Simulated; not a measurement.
# A SiC(100) slab cut from the F-43m phase: a line through an energy map, part 4 of 4

One line of a two-coordinate grid on a SiC(100) slab cut from the F-43m phase (18 atoms in the cell): height of C13 above its place in the flat dimer is varied, at height of C14 above its place in the flat dimer = 0.278 Å.

DFT PBEsol, scalar-relativistic, plane waves, PAW.

## Step 8: Grid point (0.278 Å, 0.278 Å)

The COD entry's cell or inner coordinates are ideal or old and differ from later refinements, so a difference from it is no clean test against experiment.

File input.yaml:

```yaml
crystal:
  lattice:
    - [6.1612406585, 0.0, 0.0]
    - [0.0, 3.0806203293, 0.0]
    - [0.0, 0.0, 20.0373883794]
  atoms:
    - { symbol: C, position: [0.5, 0.5, 0.2321862369] }
    - { symbol: C, position: [0.0, 0.5, 0.2321862369] }
    - { symbol: Si, position: [0.25, 0.5, 0.2865428098] }
    - { symbol: Si, position: [0.75, 0.5, 0.2865428098] }
    - { symbol: C, position: [0.75, 0.0, 0.3408993827] }
    - { symbol: C, position: [0.25, 0.0, 0.3408993827] }
    - { symbol: Si, position: [0.500629824, 0.0, 0.3939915838] }
    - { symbol: Si, position: [-0.0015186746, 0.0, 0.4016225263] }
    - { symbol: C, position: [-0.0027620812, 0.5, 0.4633254963] }
    - { symbol: C, position: [0.5017250048, 0.5, 0.4457235758] }
    - { symbol: Si, position: [0.7202331683, 0.5, 0.5126216522] }
    - { symbol: Si, position: [0.274555439, 0.5, 0.5090450301] }
    - { symbol: C, position: [0.3874129325, 0.0, 0.5606695792] }
    - { symbol: C, position: [0.6098213397, 0.0, 0.5606695792] }
    - { symbol: H, position: [0.5, 0.2248963861, 0.1983620084] }
    - { symbol: H, position: [0.5, 0.7751036139, 0.1983620084] }
    - { symbol: H, position: [0.0, 0.7747262802, 0.1982371399] }
    - { symbol: H, position: [0.0, 0.2252737198, 0.1982371399] }
basis:
  ecutwfc: 420
kpoints:
  mp_grid: { grid: [4, 8, 1] }
hamiltonian:
  xc: pbesol
scf:
  occupations: { method: gaussian, width: 0.05 }
output:
  forces: true
  eigenvalues: true
relax:
  adjacent_minimum: "off"
  f_tol: 0.03
  max_steps: 30
  constraints:
    - { sites: [0, 1, 2, 3, 4, 5, 14, 15, 16, 17] }
    - { sites: [12, 13], fix: z }
efield:
  axis: 3
  dipole_correction: true
  ramp_width: 0.04
```

On the command line:

```bash
> dft run input.yaml --threads 4 --pin off --max-ram 12288MiB --backend cpu --events-out ev --progress --plain --runs-dir out
```

Output:

```text
Warning: RAYON_NUM_THREADS=4 ignored (pool sized by the plan → 4); use --threads N
Engine: dft, aarch64-unknown-linux-gnu
Pseudopotentials: kind: paw
Pseudopotential: C, paw, valence charge 4, recommended cutoff 420 eV (normal), C.paw
Pseudopotential: Si, paw, valence charge 4, recommended cutoff 420 eV (normal), Si.paw
Pseudopotential: H, paw, valence charge 1, recommended cutoff 420 eV (normal), H.paw
Functional definition: PBEsol
  exchange = pbesol_x
  correlation = pbesol_c
Crystal: 18 atoms, lattice volume = 380.319 Å³
Basis set: ecut = 420 eV, 7437 PW (Γ), exchange–correlation on 90×48×270 points (8 copies of the dense FFT grid, shifted against one another)
Bands: 48, of which v1, the nominal top of the filled ones, is band 30 counted from 1 (29 counted from 0)
Symmetry: 2 space group operations
Space group: Pm (ITA 6), of the structure as read, at distance tolerance 7.2e-5 Å
k-points: 15 of 32 (time reversal used)
Non-local potential: C, projectors of the file, l = 0: 2, l = 1: 2, l = 2: 1
Non-local potential: Si, projectors of the file, l = 0: 2, l = 1: 2, l = 2: 2
Non-local potential: H, projectors of the file, l = 0: 2, l = 1: 1
PAW form: soft (Blöchl's): semilocal exchange-correlation on the pseudo side does not see the compensation charge
PAW frozen core: C, regenerated for the run's functional, and the local potential with it (the file was generated under x = pbe(κ = 0.804, μ = 0.2195149727645171), c = pbe(β = 0.06672455060314922))
PAW frozen core: Si, regenerated for the run's functional, and the local potential with it (the file was generated under x = pbe(κ = 0.804, μ = 0.2195149727645171), c = pbe(β = 0.06672455060314922))
PAW one-centre angular grid: C, 110 points (default); XC on 64 Gauss nodes
PAW one-centre angular grid: Si, 110 points (default); XC on 64 Gauss nodes
PAW one-centre angular grid: H, 110 points (default); XC on 64 Gauss nodes
Initial density: superposition of atomic densities (neutral atoms: chi_scale 0, normalization atom), corrected by the library's trained network
Initial wavefunctions: pseudopotential atomic-orbital guess
Functional: x = pbesol(κ = 0.804, μ = 0.12345679012345678), c = pbesol(β = 0.046)
SCF iter   1: F=—  HF=-5763.803009 eV  |F-HF|=—  |Δ(HF+E_count)|=         —  Δρ=5.91e-3  dr2=2.83e-1  ethr=1.77e-3  p=-0.234 e·Å  D=-1.11e-1 V/Å  ΔV_dip=2.23 eV  dr2_dipole=6.56e-2  V_vac-E_F(+/−)=4.86/2.63 eV  ⟨swp⟩=8.5  Hψ=4232  notcnv=0  defer=101
efield: sawtooth ramp at fractional position 0.8595 (placed from the atoms, in the widest stretch of the axis that holds none; the zero of the levels goes with the place), width 0.0400; the density the first Hamiltonian is built on has a dipole p = -0.234 e·Å; the dipole correction subtracts the counter field D = -1.11e-1 V/Å, which shifts the + side's vacuum level by +2.23 eV against the − side's; the planar-averaged density in the ramp window peaks in size at 1.1e-4 e/Å³
preconditioner: auto → LDOS  [insulator: Δε(μ)=0.271 eV  Ē_g=11.566 eV  σ=0.050 eV  W_gap=0.50  n_scr=34 (ndim 8)  ℏωp=14.7 eV  f_vac=0.510  D(μ)=1.41/eV (n_scr^D=4)  ε∞_Penn≈2.6  β→1.0]
SCF iter   2: F=—  HF=-5763.949164 eV  |F-HF|=—  |Δ(HF+E_count)|=   1.46e-1  Δρ=8.10e-3  dr2=8.72e-1  ethr=4.72e-4  p=-0.057 e·Å  D=-2.70e-2 V/Å  ΔV_dip=0.54 eV  dr2_dipole=1.45e-1  V_vac-E_F(+/−)=5.06/4.52 eV  ⟨swp⟩=3.5  Hψ=1432  notcnv=0  defer=191  recentre
SCF iter   3: F=—  HF=-5763.752543 eV  |F-HF|=—  |Δ(HF+E_count)|=   1.97e-1  Δρ=1.86e-3  dr2=3.83e-2  ethr=4.72e-4  p=-0.217 e·Å  D=-1.03e-1 V/Å  ΔV_dip=2.07 eV  dr2_dipole=1.27e-2  V_vac-E_F(+/−)=4.96/2.89 eV  ⟨swp⟩=3.3  Hψ=1398  notcnv=0  defer=174
SCF iter   4: F=—  HF=-5763.746339 eV  |F-HF|=—  |Δ(HF+E_count)|=   6.20e-3  Δρ=6.80e-4  dr2=4.63e-3  ethr=6.39e-5  p=-0.188 e·Å  D=-8.92e-2 V/Å  ΔV_dip=1.79 eV  dr2_dipole=1.14e-4  V_vac-E_F(+/−)=4.98/3.19 eV  ⟨swp⟩=2.9  Hψ=1016  notcnv=0  defer=171
SCF iter   5: F=—  HF=-5763.745952 eV  |F-HF|=—  |Δ(HF+E_count)|=   3.87e-4  Δρ=2.73e-4  dr2=4.43e-4  ethr=7.72e-6  p=-0.192 e·Å  D=-9.12e-2 V/Å  ΔV_dip=1.83 eV  dr2_dipole=4.98e-5  V_vac-E_F(+/−)=4.98/3.15 eV  ⟨swp⟩=2.3  Hψ=1068  notcnv=0  defer=171
SCF iter   6: F=—  HF=-5763.745923 eV  |F-HF|=—  |Δ(HF+E_count)|=   2.88e-5  Δρ=1.27e-4  dr2=9.55e-5  ethr=7.39e-7  p=-0.189 e·Å  D=-9.01e-2 V/Å  ΔV_dip=1.81 eV  dr2_dipole=3.20e-6  V_vac-E_F(+/−)=4.97/3.17 eV  ⟨swp⟩=2.0  Hψ=955  notcnv=0  defer=171
SCF iter   7: F=-5763.745919 eV  HF=-5763.745917 eV  |F-HF|=1.96e-6  |Δ(HF+E_count)|=   6.63e-6  Δρ=3.80e-5  dr2=6.23e-6  ethr=3.75e-8  p=-0.189 e·Å  D=-8.99e-2 V/Å  ΔV_dip=1.80 eV  dr2_dipole=6.99e-8  V_vac-E_F(+/−)=4.97/3.17 eV  ⟨swp⟩=22.3  Hψ=5614  notcnv=0
SCF 1 converged in 7 iterations: F = -5763.745919 eV  dr2 = 6.23e-6
relax step   1: F+E_penalty+E_count = -5763.74591852 eV  Δ(F+E_penalty+E_count) = +0.000e0 eV  max|allowed force component| = 1.076e0 eV/Å  Δτ_max = 0.0000 Å  (7 SCF iters, dr2 threshold 2.25e-5 eV, accepted)
[... 11 lines left out ...]
relax step   2: F+E_penalty+E_count = -5763.78790885 eV  Δ(F+E_penalty+E_count) = -4.199e-2 eV  max|allowed force component| = 4.332e-1 eV/Å  Δτ_max = 0.0527 Å  (5 SCF iters, dr2 threshold 7.24e-5 eV, accepted)
[... 9 lines left out ...]
relax step   3: F+E_penalty+E_count = -5763.79503557 eV  Δ(F+E_penalty+E_count) = -7.127e-3 eV  max|allowed force component| = 2.630e-1 eV/Å  Δτ_max = 0.0360 Å  (6 SCF iters, dr2 threshold 1.17e-5 eV, accepted)
[... 7 lines left out ...]
relax step   4: F+E_penalty+E_count = -5763.79810825 eV  Δ(F+E_penalty+E_count) = -3.073e-3 eV  max|allowed force component| = 3.741e-2 eV/Å  Δτ_max = 0.0111 Å  (4 SCF iters, dr2 threshold 1.12e-5 eV, accepted)
[... 12 lines left out ...]
relax step   5: F+E_penalty+E_count = -5763.79815992 eV  Δ(F+E_penalty+E_count) = -5.167e-5 eV  max|allowed force component| = 1.286e-2 eV/Å  Δτ_max = 0.0015 Å  (7 SCF iters, accepted)
SCF converged after 7 iterations
Free energy (F): -5763.798160 eV
Harris-Foulkes:  -5763.798160 eV  (|F-HF|=1.62e-9)
Internal energy: -5763.796395 eV  (E = F + TS)
E sigma→0 (E₀):  -5763.797277 eV
Entropy (-TS):   -0.001765 eV (-0.098 meV/atom)
Fermi energy:    1.556833 eV
Dipole field:    D = -0.081576 V/Å  (p = -0.171454 e·Å, saw-weighted, corrected)
Work function:   Φ+ = 4.8127 eV   Φ− = 3.1784 eV
Levels:          The Fermi level and band energies are counted from a zero that moves with the ramp; work functions are not
--- Per-component energies (eV) ---
  E_band       = -336.954443
  E_kinetic    = 1032.157893
  E_local      = -20598.440088  (includes V_loc(G=0)·N_el)
  E_nonlocal   = 372.667256
  E_hartree    = 9868.797391
  E_xc         = -751.974851
  E_vxc        = -810.826644  (∫ρ·V_xc dr)
  E_paw        = -3757.614935  (= ΣΔE_a)
  E_vpaw       = -70.658209  (= ΣTr[D̂ρ^β])
  E_aug_tail   = -0.005223  (compensation charges beyond the density's cutoff)
  E_efield     = 0.006993  (sawtooth field / dipole correction)
  E_vefield    = 0.554804  (∫n·V_field dr)
  E_ewald      = 8070.251001
  E_core_change = 0.358168  (= ΣΔE_core)
  E_smearing   = -0.001765  (= −TS)
  E_closure    = -0.000000  (closes the sum)
  Σ components = -5763.798160   (vs F -5763.798160, Δ=0.00e0)
--- Forces (eV/Å), atoms counted from 1 ---
  atom   1  C      0.00000771     0.00000000     0.71827451
  atom   2  C     -0.00000834     0.00000000     0.55301044
  atom   3  Si    -0.40371910     0.00000000    -0.36197548
  atom   4  Si     0.40387733     0.00000000    -0.36244250
  atom   5  C      0.62171555     0.00000000     0.76718271
  atom   6  C     -0.62207022     0.00000000     0.76757982
  atom   7  Si    -0.00024938     0.00000000     0.00419676
  atom   8  Si     0.00220416     0.00000000     0.00008777
  atom   9  C     -0.00471961     0.00000000     0.00182403
  atom  10  C     -0.00220087     0.00000000    -0.00237889
  atom  11  Si     0.00621072     0.00000000    -0.00409407
  atom  12  Si     0.00547839     0.00000000     0.00082021
  atom  13  C      0.00629020     0.00000000    -1.03917912
  atom  14  C     -0.01286079     0.00000000    -1.03524159
  atom  15  H      0.00003119    -0.00205941    -0.00604982
  atom  16  H      0.00003119     0.00205941    -0.00604982
  atom  17  H     -0.00001096    -0.00075736     0.00222124
  atom  18  H     -0.00001096     0.00075736     0.00222124
  max |Σ_I F_I| component: 7.44e-6 eV/Å
--- Band table (eV; the first three rows and the last of 15) ---
  k-point 0: bands = ["-15.0407", "-14.2158", "-12.8969", "-12.0186", "-11.6101", "-11.6010", "-11.0783", "-9.6572", "-7.4111", "-7.1371", "-6.7671", "-5.3808", "-5.1112", "-4.6513", "-3.3030", "-2.9833", "-2.7977", "-2.5596", "-2.3352", "-2.1064", "-1.9623", "-1.5787", "-1.3827", "-1.1374", "-0.6926", "-0.4662", "-0.4574", "-0.3092", "0.0873", "1.7468", "2.4098", "2.4218", "4.0365", "4.2459", "4.7105", "4.8722", "5.3981", "5.6321", "5.8905", "6.1079", "6.2129", "6.3407", "6.4699", "6.7622", "7.0367", "7.2834", "7.5747", "7.7138"]
[... 3 lines left out ...]
--- Relaxed structure (5 steps of the walk, 5 accepted, 0 SCFs on fresh bases) ---
  F+E_penalty+E_count = -5763.79815992 eV   max|allowed force component| = 1.286e-2 eV/Å
  atoms:
    - { symbol: C, position: [0.5, 0.49999999999999994, 0.23218623689999998] }
    - { symbol: C, position: [0.0, 0.49999999999999994, 0.23218623689999998] }
    - { symbol: Si, position: [0.25, 0.49999999999999994, 0.28654280979999996] }
    - { symbol: Si, position: [0.75, 0.49999999999999994, 0.28654280979999996] }
    - { symbol: C, position: [0.75, 0.0, 0.3408993826999999] }
    - { symbol: C, position: [0.25, 0.0, 0.3408993826999999] }
    - { symbol: Si, position: [0.5000018269983076, 0.0, 0.39490618736278826] }
    - { symbol: Si, position: [-1.3256023285506867e-5, 0.0, 0.4024481744185564] }
    - { symbol: C, position: [2.1393452735974686e-5, 0.49999999999999994, 0.46472146173405154] }
    - { symbol: C, position: [0.5000202118725634, 0.49999999999999994, 0.447467832180016] }
    - { symbol: Si, position: [0.7225026287185777, 0.49999999999999994, 0.5130445953631998] }
    - { symbol: Si, position: [0.2774476260941634, 0.49999999999999994, 0.5130322344796263] }
    - { symbol: C, position: [0.3883014173134793, 0.0, 0.5606695792] }
    - { symbol: C, position: [0.6118247028778324, 0.0, 0.5606695792] }
    - { symbol: H, position: [0.5, 0.2248963861, 0.19836200839999998] }
    - { symbol: H, position: [0.5, 0.7751036139, 0.19836200839999998] }
    - { symbol: H, position: [0.0, 0.7747262801999999, 0.19823713989999997] }
    - { symbol: H, position: [0.0, 0.22527371979999997, 0.19823713989999997] }
```

Run time: 34 s. Hardware: 4 threads of Arm Neoverse V2, shared host; peak memory 0.85 GiB.

Step by step:

```csv
step,energy from step 1 (eV/cell),largest force component (eV/Å)
1,0.0000,1.0762
2,-0.0420,0.4332
3,-0.0491,0.2630
4,-0.0522,0.0374
5,-0.0522,0.0129
```

Step 1 is the start.

Read from this run: work function 4.81 eV (top face), 3.18 eV (bottom face); dipole along +c -0.171 e·Å per cell.

## Step 9: The line in numbers

The summary covers parts 1 to 4.

| height of C13 above its place in the flat dimer (Å) | step | energy (eV) | slope (eV per Å) | dipole moment (e·Å) |
| --- | --- | --- | --- | --- |
| −0.431 | 3 | 1.28 | −4.6 | −0.184 |
| −0.292 | 4 | 0.72 | −3.4 | −0.175 |
| −0.146 | 5 | 0.31 | −2.2 | −0.168 |
| 0.000 | 6 | 0.07 | −1.1 | −0.168 |
| 0.139 | 7 | 0.00 | 0.0 | −0.169 |
| 0.278 | 8 | 0.07 | 1.0 | −0.172 |
| 0.417 | – | 0.29 | 2.0 | −0.176 |

Energies count from the lowest point of the line. Rows without a step come from runs not printed here or follow by symmetry. Slopes come from the forces (and the stress, where the cell changes), not from differences of energies.

What this shows: The lowest point of the line is at 0.139 Å. Energies and slopes round the minimum, fitted together, put the minimum at 0.1404 Å, with a curvature of about 7.6 eV per Å². The highest point computed, at −0.431 Å, lies 1.28 eV above the lowest. This is one cut through a surface in two coordinates; the map's lowest point lies off it. The gap on the mesh closes on part of the grid.
